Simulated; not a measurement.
# C₃H₅FSi: Born-Oppenheimer dynamics

What does C₃H₅FSi do in its first 30 fs with a Langevin thermostat, with the temperature set to 700 K?

The runs use an electronic-structure code, Gaussian basis; revPBE/6-31G* with D3(BJ) with three-body dispersion.

## (1) The geometry

The geometry comes from an earlier relaxation with PBE0-D4 in a triple-zeta def2 set; it is a stationary point, not always the lowest conformer.

10 atoms, charge 0, spin multiplicity 1.

Atoms are counted from 1 here; the program's logs count them from 0.

Bond lengths: C1–C2 1.201 Å, C1–H6 1.065 Å, C2–C3 1.445 Å, C3–F4 1.396 Å, C3–Si5 1.914 Å, C3–H7 1.097 Å, Si5–H8 1.481 Å, Si5–H9 1.484 Å, Si5–H10 1.484 Å. Angles: C2–C1–H6 179.2°, C1–C2–C3 176.9°, C2–C3–F4 111.1°, C2–C3–Si5 110.7°, C2–C3–H7 109.6°, F4–C3–Si5 108.7°, F4–C3–H7 107.2°, Si5–C3–H7 109.5°, C3–Si5–H8 108.8°, C3–Si5–H9 108.5°, C3–Si5–H10 107.9°, H8–Si5–H9 110.7°, H8–Si5–H10 110.7°, H9–Si5–H10 110.1°.

## (2) Dynamics

in.yaml

```yaml
crystal:
  periodic: [false, false, false]
  atoms:
    - {symbol: C, position_ang: [-1.752955, 1.170577, -1.068256]}
    - {symbol: C, position_ang: [-0.893040, 0.355271, -0.873569]}
    - {symbol: C, position_ang: [0.163210, -0.585022, -0.576858]}
    - {symbol: F, position_ang: [-0.323729, -1.892664, -0.542945]}
    - {symbol: Si, position_ang: [0.968199, -0.186040, 1.113120]}
    - {symbol: H, position_ang: [-2.518694, 1.886545, -1.253318]}
    - {symbol: H, position_ang: [0.925338, -0.543840, -1.364276]}
    - {symbol: H, position_ang: [-0.075859, -0.234078, 2.163068]}
    - {symbol: H, position_ang: [2.026230, -1.192405, 1.379522]}
    - {symbol: H, position_ang: [1.564299, 1.170356, 1.026411]}
basis:
  gaussian: {orbitals: "6-31G*"}
hamiltonian: {xc: {name: revPBE}, dispersion: d3bjatm}
md: {timestep: 1 fs, n_steps: 30, ensemble: nvt_langevin, temperature: 700, initial_velocities: maxwell_boltzmann, friction: 0.01, seed: 291}
```

Started as:

```bash
dft run in.yaml --threads 4 --pin off --events-out ev --progress --plain --max-ram 10444MiB
```

The log of the run, shortened:

```text
Functional definition: revPBE
  name "revPBE"
  cite "Zhang & Yang, Phys. Rev. Lett. 80, 890 (1998) doi:10.1103/PhysRevLett.80.890"
  cite "Perdew, Burke & Ernzerhof, Phys. Rev. Lett. 77, 3865 (1996) doi:10.1103/PhysRevLett.77.3865"
[...]
1043 factors; their error is unknown
[...]
mean field -13780.08838425 eV, -506.4089076416 hartree, gradient 1.8e-5 eV, S^2 0.000000; 0 other end points of the search recorded, 0 dependent functions left out
[...]
reference -13780.08842454 eV, -506.4089091223 hartree; 23, 23 occupied and 66, 66 virtual orbitals, 1043 factors
md step     0: t =     0.00 fs  T =   630.0 K  F+E_penalty+E_count = -13780.58695437 eV  E_kin = 0.814338 eV  (27 SCF iters)
[...]
md step     7: t =     7.00 fs  T =   291.9 K  F+E_penalty+E_count = -13780.11119744 eV  E_kin = 0.377281 eV  (31 SCF iters, 3 dispersion substeps)
[...]
md step    14: t =    14.00 fs  T =   360.1 K  F+E_penalty+E_count = -13780.19178419 eV  E_kin = 0.465447 eV  (32 SCF iters, 3 dispersion substeps)
[...]
md step    21: t =    21.00 fs  T =   540.0 K  F+E_penalty+E_count = -13780.30000118 eV  E_kin = 0.697961 eV  (31 SCF iters, 3 dispersion substeps)
[...]
md step    28: t =    28.00 fs  T =   519.2 K  F+E_penalty+E_count = -13780.31267495 eV  E_kin = 0.671175 eV  (31 SCF iters, 3 dispersion substeps)
[...]
md step    29: t =    29.00 fs  T =   592.8 K  F+E_penalty+E_count = -13780.39868976 eV  E_kin = 0.766214 eV  (30 SCF iters, 3 dispersion substeps)
[...]
md step    30: t =    30.00 fs  T =   609.0 K  F+E_penalty+E_count = -13780.42959750 eV  E_kin = 0.787184 eV  (28 SCF iters, 3 dispersion substeps)
Total energy: -13780.42963796 eV, -506.4214484844 hartree
Atom 0 at    -1.798087     1.127486    -1.122782 Å, force    -0.605275     1.666678    -0.404691 eV/Å
Atom 1 at    -0.924350     0.298820    -0.944025 Å, force     0.030291    -0.383258     0.745216 eV/Å
Atom 2 at     0.081008    -0.667989    -0.531492 Å, force     0.423881     0.411394    -0.568708 eV/Å
Atom 3 at    -0.439359    -1.975425    -0.471523 Å, force     0.029407    -0.160883     0.137313 eV/Å
Atom 4 at     0.953782    -0.162790     1.142111 Å, force     0.251686    -0.442692    -1.332302 eV/Å
Atom 5 at    -2.351655     2.053621    -1.348491 Å, force     0.215025    -0.997979     0.142402 eV/Å
Atom 6 at     0.840821    -0.609630    -1.334271 Å, force     0.302516    -0.441640    -0.030990 eV/Å
Atom 7 at    -0.166151    -0.094847     2.058209 Å, force    -0.408148     0.182101     0.909746 eV/Å
Atom 8 at     1.982998    -1.213209     1.433284 Å, force    -0.119961    -0.041630     0.211842 eV/Å
Atom 9 at     1.694346     1.101756     0.852403 Å, force    -0.119422     0.207909     0.190171 eV/Å
Dipole moment:     0.183857     0.322027     0.056556 e Å
```

It took 26 s on 4 threads of Arm Neoverse V1, shared host.

## (3) The trajectory

One row in 2; energies are counted from the first frame:

```tsv
time (fs)	T (K)	potential (meV)	Si5–H9 (Å)
0.0	630	0.0	1.484
2.0	504	163.6	1.419
4.0	418	317.0	1.419
6.0	328	414.6	1.483
8.0	251	557.2	1.559
10.0	145	662.8	1.604
12.0	199	566.9	1.596
14.0	360	395.2	1.525
16.0	377	361.4	1.432
18.0	355	421.5	1.392
20.0	466	339.4	1.441
22.0	521	268.9	1.545
24.0	431	374.6	1.634
26.0	363	428.0	1.653
28.0	519	274.3	1.598
30.0	609	157.4	1.499
```

Positions (Å) and forces (eV/Å) at 30.0 fs:

```xyz
10

C    -1.798    1.127   -1.123   -0.605    1.667   -0.405
C    -0.924    0.299   -0.944    0.030   -0.383    0.745
C     0.081   -0.668   -0.531    0.424    0.411   -0.569
F    -0.439   -1.975   -0.472    0.029   -0.161    0.137
Si    0.954   -0.163    1.142    0.252   -0.443   -1.332
H    -2.352    2.054   -1.348    0.215   -0.998    0.142
H     0.841   -0.610   -1.334    0.303   -0.442   -0.031
H    -0.166   -0.095    2.058   -0.408    0.182    0.910
H     1.983   -1.213    1.433   -0.120   -0.042    0.212
H     1.694    1.102    0.852   -0.119    0.208    0.190
```

## (4) Results

```
                         quantity                          value
                           length             30 steps of 1.0 fs
temperature, first and last frame                     630, 609 K
         temperature, second half  mean 451 K, from 355 to 609 K
           swing of the potential                        663 meV
                  range of Si5–H9               1.392 to 1.654 Å
```

In words: From 630 K at the start the temperature swings between 145 and 630 K: with 10 atoms it has no steady value yet; energy flows between kinetic and potential parts, and any thermostat adds or takes heat. Si5–H9 swings most, by 0.26 Å; no bond breaks. A run of 30 fs gives no averages.
